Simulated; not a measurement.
# HfB: two normal modes frozen in, part 2 of 3

A grid of calculations on HfB (Fm-3m, No. 225; 2 atoms in the cell), to see where the energy is lowest and how it rises around there.

DFT PBEsol, scalar-relativistic, plane waves, PAW. The steps go on from the part before.

## (5) Changed: dispersion d4, ecutwfc left out

Contents of input.yaml:

```yaml
crystal:
  lattice:
    - [0.0, 2.3936993068, 2.3936993068]
    - [2.3936993068, 0.0, 2.3936993068]
    - [2.3936993068, 2.3936993068, 0.0]
  atoms:
    - { symbol: Hf, position: [0.5, 0.5, 0.5] }
    - { symbol: B, position: [0.0, 0.0, 0.0] }
kpoints:
  mp_grid: { grid: [16, 16, 16] }
hamiltonian:
  xc: pbesol
  pseudopotentials: { kind: paw }
  dispersion: d4
scf:
  occupations: { method: gaussian, width: 0.1 }
output:
  forces: true
  eigenvalues: true
  stress: true
```

On the command line:

```console
dft run input.yaml --threads 1 --pin off --max-ram 2048MiB --backend cpu --events-out ev --progress --plain --runs-dir out
```

Standard output (excerpt; [...] marks lines left out):

```text
Warning: RAYON_NUM_THREADS=1 ignored (pool sized by the plan → 1); use --threads N
[...]
Pseudopotentials: kind: paw
Pseudopotential: Hf, paw, valence charge 26, recommended cutoff 420 eV (normal), Hf.paw
Pseudopotential: B, paw, valence charge 3, recommended cutoff 420 eV (normal), B.paw
Functional definition: PBEsol
[...]
Crystal: 2 atoms, lattice volume = 27.431 Å³
[...]
  atom   2  B     -0.00000000     0.00000000     0.00000000
[...]
--- Stress (GPa, compression-positive) ---
       -2.068136      -0.000000       0.000000
       -0.000000      -2.068136       0.000000
        0.000000       0.000000      -2.068136
  P = ⅓ Tr σ = -2.0681 GPa (-20.681 kbar)
--- Band table (eV; the first three rows and the last of 145) ---
  k-point 0: bands = ["-42.9282", "-11.4508", "-11.4508", "-11.4508", "7.0643", "7.0749", "7.0749", "7.0749", "7.1339", "7.1339", "7.1339", "8.1887", "19.4175", "19.4175", "19.4175", "21.1380", "21.1380", "21.1380", "21.1694"]
[...]
```

It took 6.9 s on 1 thread of Arm Neoverse N1, shared host; peak memory 0.35 GiB.

```csv
run,ending,energy change,pressure (GPa),gap (eV),force (eV/Å),cycles,time
step 4,converged,0,0.0,0.00,0.00,-,23 s
variant,converged,-159.9 meV/atom (offset of the dispersion model),-2.1,0.00,0.00,7,6.9 s
```

Changing the dispersion term and cutoff moves the energy by -159.9 meV/atom, and the pressure goes from 0.0 to -2.1 GPa.

## (6) Reference cell

Contents of input.yaml:

```yaml
crystal:
  lattice:
    - [0.0, 2.3936993068, 2.3936993068]
    - [2.3936993068, 0.0, 2.3936993068]
    - [2.3936993068, 2.3936993068, 0.0]
  atoms:
    - { symbol: Hf, position: [0.5, 0.5, 0.5] }
    - { symbol: B, position: [0.0, 0.0, 0.0] }
basis:
  ecutwfc: 520.0
kpoints:
  mp_grid: { grid: [16, 16, 16] }
hamiltonian:
  xc: pbesol
  pseudopotentials: { kind: paw }
scf:
  occupations: { method: gaussian, width: 0.15 }
output:
  forces: true
  stress: true
  eigenvalues: true
```

On the command line:

```console
dft run input.yaml --threads 1 --pin off --max-ram 2048MiB --backend cpu --events-out ev --progress --plain --runs-dir out
```

Standard output (excerpt; [...] marks lines left out):

```text
Warning: RAYON_NUM_THREADS=1 ignored (pool sized by the plan → 1); use --threads N
[...]
[... 4 set-up lines as earlier in the session ...]
[...]
Crystal: 2 atoms, lattice volume = 27.431 Å³
[...]
  atom   2  B     -0.00000000     0.00000000     0.00000000
[...]
--- Stress (GPa, compression-positive) ---
        0.017604       0.000000      -0.000000
        0.000000       0.017604       0.000000
        0.000000       0.000000       0.017604
  P = ⅓ Tr σ = 0.0176 GPa (0.176 kbar)
--- Band table (eV; the first three rows and the last of 145) ---
  k-point 0: bands = ["-42.9291", "-11.4510", "-11.4510", "-11.4510", "7.0553", "7.0660", "7.0660", "7.0660", "7.1249", "7.1249", "7.1249", "8.1886", "19.4174", "19.4174", "19.4174", "21.1379", "21.1379", "21.1379", "21.1696"]
[...]
```

Run time: 10 s. Hardware: 1 thread of Arm Neoverse N1, shared host; peak memory 0.37 GiB.

## (7) Zone-centre phonons by finite displacements

input.yaml, as its differences from that of step 6:

```diff
@@ -18,4 +18,8 @@
 output:
-  forces: true
-  stress: true
   eigenvalues: true
+phonons:
+  method: fd
+  supercell: [1, 1, 1]
+  amplitude: 0.02
+  eigenvectors: true
+  dielectric: false
```

On the command line:

```console
dft run input.yaml --threads 1 --pin off --max-ram 2048MiB --backend cpu --events-out ev --progress --plain --runs-dir out
```

Standard output (excerpt; [...] marks lines left out):

```text
Warning: RAYON_NUM_THREADS=1 ignored (pool sized by the plan → 1); use --threads N
[...]
[... 4 set-up lines as earlier in the session ...]
[...]
Crystal: 2 atoms, lattice volume = 27.431 Å³
[...]
  ASR residual: 6.876e-5 → 0.000e0 eV/Å²; symmetrization residual: 6.187e-5 eV/Å²
  largest component of a force at the reference: 9.3e-29 eV/Å
  ASR residual per site (eV/Å²): 6.88e-5 4.21e-5
  Γ frequencies (cm⁻¹): 0.00 0.00 0.00 471.14 471.14 471.14
  density of states and harmonic sums: on the 22×22×22 q-mesh, interpolated from the force constants of a 1×1×1 supercell (no non-analytic term)
  largest difference from the sums on the solved wave vectors: F 5.09e-1 eV, S 7.67e-4 and C_V 2.58e-4 eV/K
[...]
```

Run time: 94 s. Hardware: 1 thread of Arm Neoverse N1, shared host; peak memory 0.57 GiB.

The modes, lowest first (cm⁻¹, without the LO–TO term): 1: 0, 2: 0, 3: 0, 4: 471, 5: 471, 6: 471. Three modes near zero are the rigid translations.

## (8) The grid

The energy is mapped over two normal modes frozen in (zone-centre modes of the cell shown).

First coordinate, amplitude of mode 4 (471 cm⁻¹), largest displacement: 7 values from −0.113 Å. Second coordinate, amplitude of mode 6 (471 cm⁻¹), largest displacement: 7 values from −0.113 Å.

Nothing else is relaxed (the cell and all other modes fixed). Energies count from the relaxed high-symmetry cell. Points are written as (first, second).

The patterns, per unit of each coordinate (Å):

```csv
atom,x1,y1,z1,x2,y2,z2
Hf1,-0.061,0.000,0.000,0.000,0.000,-0.061
B2,1.000,0.000,0.000,0.000,0.000,1.000
```

Below, 8 of the grid's runs; all are launched alike.

## (9) The run at (−0.113 Å, −0.038 Å)

Contents of input.yaml:

```yaml
crystal:
  lattice:
    - [0.0, 2.3936993068, 2.3936993068]
    - [2.3936993068, 0.0, 2.3936993068]
    - [2.3936993068, 2.3936993068, 0.0]
  atoms:
    - { symbol: Hf, position: [0.4990473968, 0.5019064716, 0.5009526032] }
    - { symbol: B, position: [0.0157287926, -0.0314784734, -0.0157287926] }
basis:
  ecutwfc: 520.0
kpoints:
  mp_grid: { grid: [16, 16, 16] }
hamiltonian:
  xc: pbesol
  pseudopotentials: { kind: paw }
scf:
  occupations: { method: gaussian, width: 0.15 }
output:
  forces: true
  stress: true
  eigenvalues: true
```

On the command line:

```console
dft run input.yaml --threads 1 --pin off --max-ram 2048MiB --backend cpu --events-out ev --progress --plain --runs-dir out
```

Standard output (excerpt; [...] marks lines left out):

```text
Warning: RAYON_NUM_THREADS=1 ignored (pool sized by the plan → 1); use --threads N
[...]
[... 4 set-up lines as earlier in the session ...]
[...]
Crystal: 2 atoms, lattice volume = 27.431 Å³
[...]
  atom   2  B      1.07406879     0.00000000     0.33287725
[...]
--- Stress (GPa, compression-positive) ---
        3.067107       0.000000      -0.388396
        0.000000      -0.280186       0.000000
       -0.388396       0.000000       0.091416
  P = ⅓ Tr σ = 0.9594 GPa (9.594 kbar)
--- Band table (eV; the first three rows and the last of 1098) ---
  k-point 0: bands = ["-42.9310", "-11.4647", "-11.4528", "-11.4514", "7.0543", "7.0601", "7.0652", "7.0655", "7.1236", "7.1237", "7.1242", "8.1999", "19.1718", "19.1818", "19.4206", "20.2660", "21.0289", "21.4200", "21.5763"]
[...]
```

It took 2.2 min on 1 thread of Arm Neoverse N1, shared host; peak memory 0.99 GiB.

That is 69 meV from the zero.

## (10) The run at (−0.038 Å, −0.038 Å)

input.yaml, as its differences from that of step 9:

```diff
@@ -6,4 +6,4 @@
   atoms:
-    - { symbol: Hf, position: [0.4990473968, 0.5019064716, 0.5009526032] }
-    - { symbol: B, position: [0.0157287926, -0.0314784734, -0.0157287926] }
+    - { symbol: Hf, position: [0.5, 0.5009538683, 0.5] }
+    - { symbol: B, position: [0.0, -0.0157496808, 0.0] }
 basis:
```

On the command line:

```console
dft run input.yaml --threads 1 --pin off --max-ram 2048MiB --backend cpu --events-out ev --progress --plain --runs-dir out
```

Standard output (excerpt; [...] marks lines left out):

```text
[...]
SCF converged after 7 iterations
Free energy (F): -15751.557755 eV
[...]
E sigma→0 (E₀):  -15751.552565 eV
Entropy (-TS):   -0.010379 eV (-5.189 meV/atom)
Fermi energy:    17.408939 eV
[...]
--- Forces (eV/Å), atoms counted from 1 ---
  atom   1  Hf    -0.33501427     0.00000000    -0.33501427
  atom   2  B      0.33501504     0.00000000     0.33501504
[...]
--- Stress (GPa, compression-positive) ---
        0.330409       0.000000      -0.119540
        0.000000      -0.048314       0.000000
       -0.119540       0.000000       0.330409
  P = ⅓ Tr σ = 0.2042 GPa (2.042 kbar)
--- Band table (eV; the first three rows and the last of 621) ---
  k-point 0: bands = ["-42.9295", "-11.4526", "-11.4525", "-11.4511", "7.0551", "7.0650", "7.0656", "7.0659", "7.1246", "7.1246", "7.1248", "8.1909", "19.3625", "19.3668", "19.4157", "20.7832", "20.9758", "21.2003", "21.4040"]
[...]
```

It took 75 s on 1 thread of Arm Neoverse N1, shared host; peak memory 0.69 GiB.

Energy on the map's scale: 13 meV.

## (11) Point (−0.113 Å, −0.113 Å)

input.yaml, as its differences from that of step 10:

```diff
@@ -6,4 +6,4 @@
   atoms:
-    - { symbol: Hf, position: [0.5, 0.5009538683, 0.5] }
-    - { symbol: B, position: [0.0, -0.0157496808, 0.0] }
+    - { symbol: Hf, position: [0.5, 0.5028590748, 0.5] }
+    - { symbol: B, position: [0.0, -0.047207266, 0.0] }
 basis:
```

On the command line:

```console
dft run input.yaml --threads 1 --pin off --max-ram 2048MiB --backend cpu --events-out ev --progress --plain --runs-dir out
```

Standard output (excerpt; [...] marks lines left out):

```text
Warning: RAYON_NUM_THREADS=1 ignored (pool sized by the plan → 1); use --threads N
[...]
[... 4 set-up lines as earlier in the session ...]
[...]
Crystal: 2 atoms, lattice volume = 27.431 Å³
[...]
  atom   2  B      1.05921225     0.00000000     1.05921225
[...]
--- Stress (GPa, compression-positive) ---
        2.800508       0.000000      -1.238475
        0.000000      -0.499518       0.000000
       -1.238475       0.000000       2.800508
  P = ⅓ Tr σ = 1.7005 GPa (17.005 kbar)
--- Band table (eV; the first three rows and the last of 621) ---
  k-point 0: bands = ["-42.9322", "-11.4657", "-11.4630", "-11.4520", "7.0537", "7.0573", "7.0632", "7.0652", "7.1226", "7.1230", "7.1241", "8.2082", "18.9957", "19.0526", "19.4016", "20.0789", "20.8107", "21.6054", "22.0738"]
[...]
```

Run time: 74 s. Hardware: 1 thread of Arm Neoverse N1, shared host; peak memory 0.69 GiB.

That is 124 meV from the zero.

## (12) Grid point (−0.075 Å, −0.038 Å)

input.yaml, as its differences from that of step 11:

```diff
@@ -6,4 +6,4 @@
   atoms:
-    - { symbol: Hf, position: [0.5, 0.5028590748, 0.5] }
-    - { symbol: B, position: [0.0, -0.047207266, 0.0] }
+    - { symbol: Hf, position: [0.4995243309, 0.5014295374, 0.5004756691] }
+    - { symbol: B, position: [0.0078539522, -0.023603633, -0.0078539522] }
 basis:
@@ -21 +21,5 @@
   eigenvalues: true
+  write_density: true
+  write_potential: true
+  elf: true
+  volumetric_format: npy
```

On the command line:

```console
dft run input.yaml --threads 1 --pin off --max-ram 2048MiB --backend cpu --events-out ev --progress --plain --runs-dir out
```

Standard output:

```text
Warning: RAYON_NUM_THREADS=1 ignored (pool sized by the plan → 1); use --threads N
[... 7 set-up lines as earlier in the session ...]
Crystal: 2 atoms, lattice volume = 27.431 Å³
Basis set: ecut = 520 eV, 725 PW (Γ), exchange–correlation on 54×54×54 points (8 copies of the dense FFT grid, shifted against one another)
Bands: 19, of which v1, the nominal top of the filled ones, is band 15 counted from 1 (14 counted from 0)
Symmetry: 2 space group operations
Space group: Cm (ITA 8), of the structure as read, at distance tolerance 3.0e-5 Å
k-points: 1098 of 4096 (time reversal used)
[... 10 set-up lines as earlier in the session ...]
SCF iter   1: F=—  HF=-15751.540835 eV  |F-HF|=—  |Δ(HF+E_count)|=         —  Δρ=5.38e-3  dr2=1.08e-2  ethr=1.77e-3  ⟨swp⟩=4.1  Hψ=81889  notcnv=0
preconditioner: auto → Kerker (q_TF=auto, 2.754 Å⁻¹)  [metal: Δε(μ)=0.000 eV  Ē_g=17.786 eV  σ=0.150 eV  W_gap=0.00  n_scr=14 (ndim 8)  ℏωp=36.8 eV  f_vac=0.000  D(μ)=0.92/eV (n_scr^D=8)]
SCF iter   2: F=—  HF=-15751.538405 eV  |F-HF|=—  |Δ(HF+E_count)|=   2.43e-3  Δρ=2.91e-3  dr2=3.21e-3  ethr=3.74e-5  ⟨swp⟩=1.0  Hψ=29657  notcnv=0
SCF iter   3: F=—  HF=-15751.537610 eV  |F-HF|=—  |Δ(HF+E_count)|=   7.94e-4  Δρ=7.51e-4  dr2=1.64e-4  ethr=1.11e-5  ⟨swp⟩=2.7  Hψ=30839  notcnv=0  defer=7
SCF iter   4: F=—  HF=-15751.537453 eV  |F-HF|=—  |Δ(HF+E_count)|=   1.57e-4  Δρ=3.83e-4  dr2=3.91e-5  ethr=5.66e-7  ⟨swp⟩=2.0  Hψ=36447  notcnv=0  defer=5
SCF iter   5: F=—  HF=-15751.537441 eV  |F-HF|=—  |Δ(HF+E_count)|=   1.24e-5  Δρ=6.81e-5  dr2=1.20e-6  ethr=1.35e-7  ⟨swp⟩=2.0  Hψ=31990  notcnv=0  defer=4
SCF iter   6: F=—  HF=-15751.537441 eV  |F-HF|=—  |Δ(HF+E_count)|=   9.57e-8  Δρ=1.70e-5  dr2=5.50e-8  ethr=3.45e-10  ⟨swp⟩=6.6  Hψ=144211  notcnv=0
SCF iter   7: F=-15751.537441 eV  HF=-15751.537441 eV  |F-HF|=1.21e-9  |Δ(HF+E_count)|=   6.05e-8  Δρ=2.53e-6  dr2=6.84e-10  ethr=1.90e-10  ⟨swp⟩=7.2  Hψ=119552  notcnv=0
SCF 1 converged in 7 iterations: F = -15751.537441 eV  dr2 = 6.84e-10
  Residual-converged pass: ⟨swp⟩=1.0  Hψ=25256  notcnv=0  max |occ|·‖R‖ = 7.0e-9 eV (tolerance 1.0e-8 eV)  dr2=6.84e-10  dr2_onsite=1.44e-8  max |Δocc| = 4.6e-11
SCF converged after 7 iterations
Free energy (F): -15751.537441 eV
Harris-Foulkes:  -15751.537441 eV  (|F-HF|=1.21e-9)
Internal energy: -15751.527081 eV  (E = F + TS)
E sigma→0 (E₀):  -15751.532261 eV
Entropy (-TS):   -0.010360 eV (-5.180 meV/atom)
Fermi energy:    17.411518 eV
--- Per-component energies (eV) ---
  E_band       = 45.922057
  E_kinetic    = 471.128093
  E_local      = -5303.606882  (includes V_loc(G=0)·N_el)
  E_nonlocal   = -1225.104485
  E_hartree    = 2496.182929
  E_xc         = -329.797534
  E_vxc        = -304.262504  (∫ρ·V_xc dr)
  E_paw        = -6883.387583  (= ΣΔE_a)
  E_vpaw       = 1415.401982  (= ΣTr[D̂ρ^β])
  E_aug_tail   = -0.000003  (compensation charges beyond the density's cutoff)
  E_ewald      = -4978.207420
  E_core_change = 1.265803  (= ΣΔE_core)
  E_smearing   = -0.010360  (= −TS)
  E_closure    = 0.000000  (closes the sum)
  Σ components = -15751.537441   (vs F -15751.537441, Δ=0.00e0)
--- Forces (eV/Å), atoms counted from 1 ---
  atom   1  Hf    -0.68837807     0.00000000    -0.33451299
  atom   2  B      0.68837950     0.00000000     0.33451367
  max |Σ_I F_I| component: 1.42e-6 eV/Å
--- Stress (GPa, compression-positive) ---
        1.359736       0.000000      -0.247392
        0.000000      -0.139344       0.000000
       -0.247392       0.000000       0.237565
  P = ⅓ Tr σ = 0.4860 GPa (4.860 kbar)
--- Band table (eV; the first three rows and the last of 1098) ---
  k-point 0: bands = ["-42.9301", "-11.4572", "-11.4527", "-11.4512", "7.0547", "7.0631", "7.0654", "7.0657", "7.1242", "7.1243", "7.1245", "8.1943", "19.2860", "19.2938", "19.4165", "20.5387", "20.9808", "21.2875", "21.4878"]
  k-point 1: bands = ["-42.9291", "-11.4741", "-11.4570", "-11.4540", "7.0559", "7.0637", "7.0659", "7.0673", "7.1225", "7.1228", "7.1243", "8.2942", "18.9141", "19.2458", "19.3586", "20.2192", "20.3420", "21.2702", "22.3829"]
  k-point 2: bands = ["-42.9262", "-11.5297", "-11.4634", "-11.4601", "7.0584", "7.0630", "7.0705", "7.0719", "7.1177", "7.1180", "7.1245", "8.5871", "18.1454", "18.7774", "18.8930", "20.1027", "20.1491", "21.5469", "23.6198"]
  k-point 1097: bands = ["-42.8942", "-11.9042", "-11.6352", "-11.6286", "7.0802", "7.0823", "7.0824", "7.1000", "7.1046", "7.1049", "7.1060", "10.9872", "16.2115", "16.4371", "19.4545", "19.5581", "22.9573", "24.3371", "24.3426"]
```

Wall time 3.4 min (1 thread of Arm Neoverse N1, shared host); peak memory 0.97 GiB.

Axes a, b and c in the maps are those of this run's conventional cell (a, b, c = 4.787, 4.787, 3.385 Å).

Density in a lattice plane of the grid's cell (edges 4.79 and 4.79 Å, at 0.001 of the third edge), which holds Hf and B.

Values in e/Å³, 12 rows by 12 columns:
```
 0.66  0.70  0.51  0.38  1.38  9.09 17.82  8.91  1.34  0.31  0.38  0.62
 0.52  0.47  0.33  0.24  0.36  1.36  2.49  1.34  0.35  0.21  0.27  0.41
 0.43  0.35  0.23  0.18  0.21  0.33  0.43  0.35  0.23  0.18  0.21  0.33
 2.49  1.34  0.35  0.21  0.27  0.41  0.52  0.47  0.33  0.24  0.36  1.36
17.82  8.93  1.33  0.31  0.38  0.62  0.67  0.70  0.51  0.38  1.38  9.07
32.73 17.72  2.48  0.39  0.45  0.67  0.28  0.61  0.61  0.48  2.55 17.99
17.82  8.91  1.34  0.31  0.38  0.62  0.66  0.70  0.51  0.38  1.38  9.09
 2.49  1.34  0.35  0.21  0.27  0.41  0.52  0.47  0.33  0.24  0.36  1.36
 0.43  0.35  0.23  0.18  0.21  0.33  0.43  0.35  0.23  0.18  0.21  0.33
 0.52  0.47  0.33  0.24  0.36  1.36  2.49  1.34  0.35  0.21  0.27  0.41
 0.67  0.70  0.51  0.38  1.38  9.07 17.82  8.93  1.33  0.31  0.38  0.62
 0.28  0.61  0.61  0.48  2.55 17.99 32.73 17.72  2.48  0.39  0.45  0.67
```
Columns run along the first of these edges and rows up along the second, over one cell in 12 and 12 even steps from the bottom left corner. Atoms in the plane (fractional): Hf at (1.00, 0.50), Hf at (0.50, 0.00), B at (0.01, 0.00), B at (0.51, 0.50).

ELF in the same plane.

Values, 12 rows by 12 columns:
```
0.27 0.50 0.74 0.29 0.41 0.82 0.85 0.81 0.42 0.21 0.70 0.63
0.73 0.74 0.68 0.29 0.12 0.42 0.60 0.41 0.12 0.22 0.59 0.71
0.26 0.26 0.28 0.28 0.23 0.23 0.26 0.26 0.28 0.28 0.23 0.23
0.60 0.41 0.12 0.22 0.59 0.71 0.73 0.74 0.68 0.29 0.12 0.42
0.85 0.81 0.42 0.21 0.70 0.63 0.28 0.50 0.74 0.29 0.40 0.82
0.76 0.85 0.61 0.23 0.71 0.40 0.01 0.13 0.72 0.31 0.59 0.84
0.85 0.81 0.42 0.21 0.70 0.63 0.27 0.50 0.74 0.29 0.41 0.82
0.60 0.41 0.12 0.22 0.59 0.71 0.73 0.74 0.68 0.29 0.12 0.42
0.26 0.26 0.28 0.28 0.23 0.23 0.26 0.26 0.28 0.28 0.23 0.23
0.73 0.74 0.68 0.29 0.12 0.42 0.60 0.41 0.12 0.22 0.59 0.71
0.28 0.50 0.74 0.29 0.40 0.82 0.85 0.81 0.42 0.21 0.70 0.63
0.01 0.13 0.72 0.31 0.59 0.84 0.76 0.85 0.61 0.23 0.71 0.40
```
Columns run along the first of these edges and rows up along the second, over one cell in 12 and 12 even steps from the bottom left corner. Atoms in the plane (fractional): Hf at (1.00, 0.50), Hf at (0.50, 0.00), B at (0.01, 0.00), B at (0.51, 0.50).

Both are smooth fields of the valence electrons: close to the nuclei they are not physical.

Maxima of ELF outside the ion cores: 0.77 beside B, off the lines to its neighbours, 0.9 Å from B.

Energy on the map's scale: 34 meV.

## (13) Point (−0.113 Å, 0.000 Å)

Contents of input.yaml:

```yaml
crystal:
  lattice:
    - [0.0, 2.3936993068, 2.3936993068]
    - [2.3936993068, 0.0, 2.3936993068]
    - [2.3936993068, 2.3936993068, 0.0]
  atoms:
    - { symbol: Hf, position: [0.4985704626, 0.5014295374, 0.5014295374] }
    - { symbol: B, position: [0.023603633, -0.023603633, -0.023603633] }
basis:
  ecutwfc: 520.0
kpoints:
  mp_grid: { grid: [16, 16, 16] }
hamiltonian:
  xc: pbesol
  pseudopotentials: { kind: paw }
scf:
  occupations: { method: gaussian, width: 0.15 }
output:
  forces: true
  stress: true
  eigenvalues: true
```

On the command line:

```console
dft run input.yaml --threads 1 --pin off --max-ram 2048MiB --backend cpu --events-out ev --progress --plain --runs-dir out
```

Standard output (excerpt; [...] marks lines left out):

```text
[...]
SCF converged after 7 iterations
Free energy (F): -15751.508941 eV
[...]
E sigma→0 (E₀):  -15751.503602 eV
Entropy (-TS):   -0.010678 eV (-5.339 meV/atom)
Fermi energy:    17.416091 eV
[...]
--- Forces (eV/Å), atoms counted from 1 ---
  atom   1  Hf    -1.07532827    -0.00000000     0.00000000
  atom   2  B      1.07533110     0.00000000     0.00000000
[...]
--- Stress (GPa, compression-positive) ---
        3.101774       0.000000       0.000000
        0.000000      -0.249806       0.000000
        0.000000       0.000000      -0.249806
  P = ⅓ Tr σ = 0.8674 GPa (8.674 kbar)
--- Band table (eV; the first three rows and the last of 349) ---
  k-point 0: bands = ["-42.9308", "-11.4647", "-11.4513", "-11.4513", "7.0544", "7.0603", "7.0656", "7.0656", "7.1239", "7.1239", "7.1241", "8.1988", "19.1970", "19.1970", "19.4259", "20.2771", "21.1770", "21.3949", "21.3949"]
[...]
```

Wall time 43 s (1 thread of Arm Neoverse N1, shared host); peak memory 0.52 GiB.

Energy on the map's scale: 62 meV.

## (14) Point (−0.038 Å, 0.000 Å)

input.yaml, as its differences from that of step 13:

```diff
@@ -6,4 +6,4 @@
   atoms:
-    - { symbol: Hf, position: [0.4985704626, 0.5014295374, 0.5014295374] }
-    - { symbol: B, position: [0.023603633, -0.023603633, -0.023603633] }
+    - { symbol: Hf, position: [0.4995230658, 0.5004769342, 0.5004769342] }
+    - { symbol: B, position: [0.0078748404, -0.0078748404, -0.0078748404] }
 basis:
```

On the command line:

```console
dft run input.yaml --threads 1 --pin off --max-ram 2048MiB --backend cpu --events-out ev --progress --plain --runs-dir out
```

Standard output (excerpt; [...] marks lines left out):

```text
[...]
SCF converged after 7 iterations
Free energy (F): -15751.564419 eV
[...]
E sigma→0 (E₀):  -15751.559199 eV
Entropy (-TS):   -0.010440 eV (-5.220 meV/atom)
Fermi energy:    17.408405 eV
[...]
--- Forces (eV/Å), atoms counted from 1 ---
  atom   1  Hf    -0.33516419    -0.00000000     0.00000000
  atom   2  B      0.33516496     0.00000000     0.00000000
[...]
--- Stress (GPa, compression-positive) ---
        0.363536       0.000000       0.000000
        0.000000      -0.015419       0.000000
        0.000000       0.000000      -0.015419
  P = ⅓ Tr σ = 0.1109 GPa (1.109 kbar)
--- Band table (eV; the first three rows and the last of 349) ---
  k-point 0: bands = ["-42.9293", "-11.4525", "-11.4510", "-11.4510", "7.0552", "7.0654", "7.0660", "7.0660", "7.1248", "7.1248", "7.1248", "8.1897", "19.3898", "19.3898", "19.4184", "20.8513", "21.1696", "21.1696", "21.1704"]
[...]
```

Run time: 57 s. Hardware: 1 thread of Arm Neoverse N1, shared host; peak memory 0.52 GiB.

On the map this point reads 7 meV.

[end of part 2 of 3]
